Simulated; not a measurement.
# InP3: a In vacancy

Aim: put a In vacancy into a supercell of InP3 (R-3m host), relax it, and see where its spin, its levels and any extra charge sit.

Method: DFT PBE, scalar-relativistic, plane waves, PAW.

## Step 1: The starting structure

The structure is trigonal, space group R-3m (No. 166). Conventional cell: a = 7.449 Å, b = 7.449 Å, c = 9.885 Å, α = 90.00°, β = 90.00°, γ = 120.00°. In (site symmetry 3m) is surrounded by 6 P at 2.64 to 2.90 Å. P (site symmetry m) is surrounded by 2 P at 2.20 Å and 2 In at 2.64 to 2.90 Å.

Structure file:

```cif
data_structure
_symmetry_space_group_name_H-M 'R-3m:H'
_symmetry_Int_Tables_number 166
_cell_length_a 7.4490
_cell_length_b 7.4490
_cell_length_c 9.8850
_cell_angle_alpha 90.000
_cell_angle_beta 90.000
_cell_angle_gamma 120.000
_cell_volume 475.01
loop_
_atom_site_label
_atom_site_type_symbol
_atom_site_symmetry_multiplicity
_atom_site_Wyckoff_symbol
_atom_site_fract_x
_atom_site_fract_y
_atom_site_fract_z
_atom_site_occupancy
In1 In 6 c 0.33333 0.66667 0.94217 1
P1 P 18 h 0.51830 0.48170 0.27800 1
```

The runs take a perfect supercell of 64 atoms; the defect goes to fractional position (0.138, 0.138, 0.138).

## Step 2: The perfect supercell

input.yaml

```yaml
crystal:
  lattice:
    - [7.449, 4.300682, 6.59]
    - [-7.449, 4.300682, 6.59]
    - [0.0, -8.601364, 6.59]
  atoms:
    - { symbol: In, position: [0.13775, 0.13775, 0.13775] }
    - { symbol: In, position: [0.13775, 0.13775, 0.63775] }
    - { symbol: In, position: [0.13775, 0.63775, 0.13775] }
    - { symbol: In, position: [0.13775, 0.63775, 0.63775] }
    - { symbol: In, position: [0.63775, 0.13775, 0.13775] }
    - { symbol: In, position: [0.63775, 0.13775, 0.63775] }
    - { symbol: In, position: [0.63775, 0.63775, 0.13775] }
    - { symbol: In, position: [0.63775, 0.63775, 0.63775] }
    - { symbol: In, position: [0.36225, 0.36225, 0.36225] }
    - { symbol: In, position: [0.36225, 0.36225, 0.86225] }
    - { symbol: In, position: [0.36225, 0.86225, 0.36225] }
    - { symbol: In, position: [0.36225, 0.86225, 0.86225] }
    - { symbol: In, position: [0.86225, 0.36225, 0.36225] }
    - { symbol: In, position: [0.86225, 0.36225, 0.86225] }
    - { symbol: In, position: [0.86225, 0.86225, 0.36225] }
    - { symbol: In, position: [0.86225, 0.86225, 0.86225] }
    - { symbol: P, position: [0.39815, 0.1207, 0.39815] }
    - { symbol: P, position: [0.39815, 0.1207, 0.89815] }
    - { symbol: P, position: [0.39815, 0.6207, 0.39815] }
    - { symbol: P, position: [0.39815, 0.6207, 0.89815] }
    - { symbol: P, position: [0.89815, 0.1207, 0.39815] }
    - { symbol: P, position: [0.89815, 0.1207, 0.89815] }
    - { symbol: P, position: [0.89815, 0.6207, 0.39815] }
    - { symbol: P, position: [0.89815, 0.6207, 0.89815] }
    - { symbol: P, position: [0.39815, 0.39815, 0.1207] }
    - { symbol: P, position: [0.39815, 0.39815, 0.6207] }
    - { symbol: P, position: [0.39815, 0.89815, 0.1207] }
    - { symbol: P, position: [0.39815, 0.89815, 0.6207] }
    - { symbol: P, position: [0.89815, 0.39815, 0.1207] }
    - { symbol: P, position: [0.89815, 0.39815, 0.6207] }
    - { symbol: P, position: [0.89815, 0.89815, 0.1207] }
    - { symbol: P, position: [0.89815, 0.89815, 0.6207] }
    - { symbol: P, position: [0.1207, 0.39815, 0.39815] }
    - { symbol: P, position: [0.1207, 0.39815, 0.89815] }
    - { symbol: P, position: [0.1207, 0.89815, 0.39815] }
    - { symbol: P, position: [0.1207, 0.89815, 0.89815] }
    - { symbol: P, position: [0.6207, 0.39815, 0.39815] }
    - { symbol: P, position: [0.6207, 0.39815, 0.89815] }
    - { symbol: P, position: [0.6207, 0.89815, 0.39815] }
    - { symbol: P, position: [0.6207, 0.89815, 0.89815] }
    - { symbol: P, position: [0.10185, 0.3793, 0.10185] }
    - { symbol: P, position: [0.10185, 0.3793, 0.60185] }
    - { symbol: P, position: [0.10185, 0.8793, 0.10185] }
    - { symbol: P, position: [0.10185, 0.8793, 0.60185] }
    - { symbol: P, position: [0.60185, 0.3793, 0.10185] }
    - { symbol: P, position: [0.60185, 0.3793, 0.60185] }
    - { symbol: P, position: [0.60185, 0.8793, 0.10185] }
    - { symbol: P, position: [0.60185, 0.8793, 0.60185] }
    - { symbol: P, position: [0.3793, 0.10185, 0.10185] }
    - { symbol: P, position: [0.3793, 0.10185, 0.60185] }
    - { symbol: P, position: [0.3793, 0.60185, 0.10185] }
    - { symbol: P, position: [0.3793, 0.60185, 0.60185] }
    - { symbol: P, position: [0.8793, 0.10185, 0.10185] }
    - { symbol: P, position: [0.8793, 0.10185, 0.60185] }
    - { symbol: P, position: [0.8793, 0.60185, 0.10185] }
    - { symbol: P, position: [0.8793, 0.60185, 0.60185] }
    - { symbol: P, position: [0.10185, 0.10185, 0.3793] }
    - { symbol: P, position: [0.10185, 0.10185, 0.8793] }
    - { symbol: P, position: [0.10185, 0.60185, 0.3793] }
    - { symbol: P, position: [0.10185, 0.60185, 0.8793] }
    - { symbol: P, position: [0.60185, 0.10185, 0.3793] }
    - { symbol: P, position: [0.60185, 0.10185, 0.8793] }
    - { symbol: P, position: [0.60185, 0.60185, 0.3793] }
    - { symbol: P, position: [0.60185, 0.60185, 0.8793] }
basis:
  ecutwfc: 420
  fft_grid_basis: typed
kpoints:
  mp_grid: { grid: [3, 3, 3] }
hamiltonian:
  xc: pbe
  pseudopotentials: { kind: paw }
scf:
  occupations: { method: gaussian, width: 0.05 }
output:
  forces: true
  stress: false
  eigenvalues: true
  bader: false
  write_density: true
  volumetric_format: npy
```

Launch:

```
dft run input.yaml --threads 8 --pin off --max-ram 16384MiB --backend cpu --events-out ev --progress --plain --runs-dir out
```

The log of the run, shortened:

```text
Warning: RAYON_NUM_THREADS=8 ignored (pool sized by the plan → 8); use --threads N
[...]
Pseudopotentials: kind: paw
Pseudopotential: In, paw, valence charge 13, recommended cutoff 420 eV (normal), In.paw
Pseudopotential: P, paw, valence charge 5, recommended cutoff 420 eV (normal), P.paw
Functional definition: PBE
[...]
Crystal: 64 atoms, lattice volume = 1266.695 Å³
Basis set: ecut = 420 eV, 24701 PW (Γ), exchange–correlation on 150×150×150 points (8 copies of the dense FFT grid, shifted against one another)
Bands: 288, of which v1, the nominal top of the filled ones, is band 224 counted from 1 (223 counted from 0)
Symmetry: 96 space group operations
[...]
SCF converged after 7 iterations
Free energy (F): -125843.130270 eV
[...]
E sigma→0 (E₀):  -125843.125340 eV
Entropy (-TS):   -0.009859 eV (-0.154 meV/atom)
Fermi energy:    8.440730 eV
[...]
--- Forces (eV/Å), atoms counted from 1 ---
  atom   1  In    -0.00000000     0.00000000    -0.12320718
  atom   2  In    -0.00000000     0.00000000    -0.12320718
  atom   3  In    -0.00000000     0.00000000    -0.12320718
  atom   4  In    -0.00000000     0.00000000    -0.12320718
  atom   5  In    -0.00000000     0.00000000    -0.12320718
  atom   6  In    -0.00000000     0.00000000    -0.12320718
  atom   7  In    -0.00000000     0.00000000    -0.12320718
  atom   8  In    -0.00000000     0.00000000    -0.12320718
[...]
--- Band table (eV; the first three rows and the last of 6) ---
[...]
```


## Step 3: Relaxing the defect cell

Atoms within 3.2 Å of the site are nudged at random by about 0.03 Å, and the nearest get small starting moments, so that symmetry and spin can break.

Edit input.yaml of step 2 so:

```diff
@@ -6,3 +6,2 @@
   atoms:
-    - { symbol: In, position: [0.13775, 0.13775, 0.13775] }
     - { symbol: In, position: [0.13775, 0.13775, 0.63775] }
@@ -46,5 +45,5 @@
     - { symbol: P, position: [0.6207, 0.89815, 0.89815] }
-    - { symbol: P, position: [0.10185, 0.3793, 0.10185] }
+    - { symbol: P, position: [0.0978734465, 0.3781305677, 0.0982506859], spin: 0.5 }
     - { symbol: P, position: [0.10185, 0.3793, 0.60185] }
-    - { symbol: P, position: [0.10185, 0.8793, 0.10185] }
+    - { symbol: P, position: [0.100067536, 0.8817504154, 0.1021924643], spin: 0.5 }
     - { symbol: P, position: [0.10185, 0.8793, 0.60185] }
@@ -54,3 +53,3 @@
     - { symbol: P, position: [0.60185, 0.8793, 0.60185] }
-    - { symbol: P, position: [0.3793, 0.10185, 0.10185] }
+    - { symbol: P, position: [0.3826027302, 0.1021795154, 0.1018745472], spin: 0.5 }
     - { symbol: P, position: [0.3793, 0.10185, 0.60185] }
@@ -58,3 +57,3 @@
     - { symbol: P, position: [0.3793, 0.60185, 0.60185] }
-    - { symbol: P, position: [0.8793, 0.10185, 0.10185] }
+    - { symbol: P, position: [0.8832664026, 0.1034650144, 0.101055151], spin: 0.5 }
     - { symbol: P, position: [0.8793, 0.10185, 0.60185] }
@@ -62,4 +61,4 @@
     - { symbol: P, position: [0.8793, 0.60185, 0.60185] }
-    - { symbol: P, position: [0.10185, 0.10185, 0.3793] }
-    - { symbol: P, position: [0.10185, 0.10185, 0.8793] }
+    - { symbol: P, position: [0.1021536584, 0.1009127534, 0.3741996677], spin: 0.5 }
+    - { symbol: P, position: [0.1007381603, 0.1059131948, 0.877496838], spin: 0.5 }
     - { symbol: P, position: [0.10185, 0.60185, 0.3793] }
@@ -70,2 +69,4 @@
     - { symbol: P, position: [0.60185, 0.60185, 0.8793] }
+magnetization:
+  spin_polarized: true
 basis:
@@ -83,5 +84,10 @@
   stress: false
-  eigenvalues: true
+  eigenvalues: false
   bader: false
-  write_density: true
+  write_density: false
   volumetric_format: npy
+  populations: true
+relax:
+  adjacent_minimum: "off"
+  max_steps: 30
+  f_tol: 0.05
```

Launch:

```
dft run input.yaml --threads 8 --pin off --max-ram 16384MiB --backend cpu --events-out ev --progress --plain --runs-dir out
```

The log of the run, shortened:

```text
settings of this run that can trade accuracy for cost: output.eigenvalues: false. Do not mix this run's numbers with those of runs without the same settings; the input reference describes each key
Warning: RAYON_NUM_THREADS=8 ignored (pool sized by the plan → 8); use --threads N
[...]
[... 2 set-up lines as earlier in the session ...]
[...]
    54      P      4.9844    -0.0000
    55      P      4.9698    -0.0000
    56      P      5.0154    -0.0000
    57      P      4.9751    -0.0000
    58      P      4.9687    -0.0000
    59      P      4.9750    -0.0000
    60      P      4.9686    -0.0000
    61      P      4.9794     0.0000
    62      P      4.9844    -0.0000
  spilling = 0.007502 (of n_electrons = 435.000000)
settings of this run that can trade accuracy for cost: output.eigenvalues: false. Do not mix this run's numbers with those of runs without the same settings; the input reference describes each key
```


| step | energy from step 1 (eV) | largest force component (eV/Å) |
| --- | --- | --- |
| 1 | 0.000 | 0.852 |
| 2 | -0.237 | 0.236 |
| 3 | -0.278 | 0.086 |
| 4 | -0.293 | 0.043 |

(Part 1 of 3 ends here.)

Run times: 5 timed runs behind this (inputs of 63 to 64 atoms) needed 11 s to 9.4 min of wall time each (median 4.3 min), on 8 threads of Intel Xeon 6975P-C (Granite Rapids). The machines were shared with other jobs. The program was a development build.
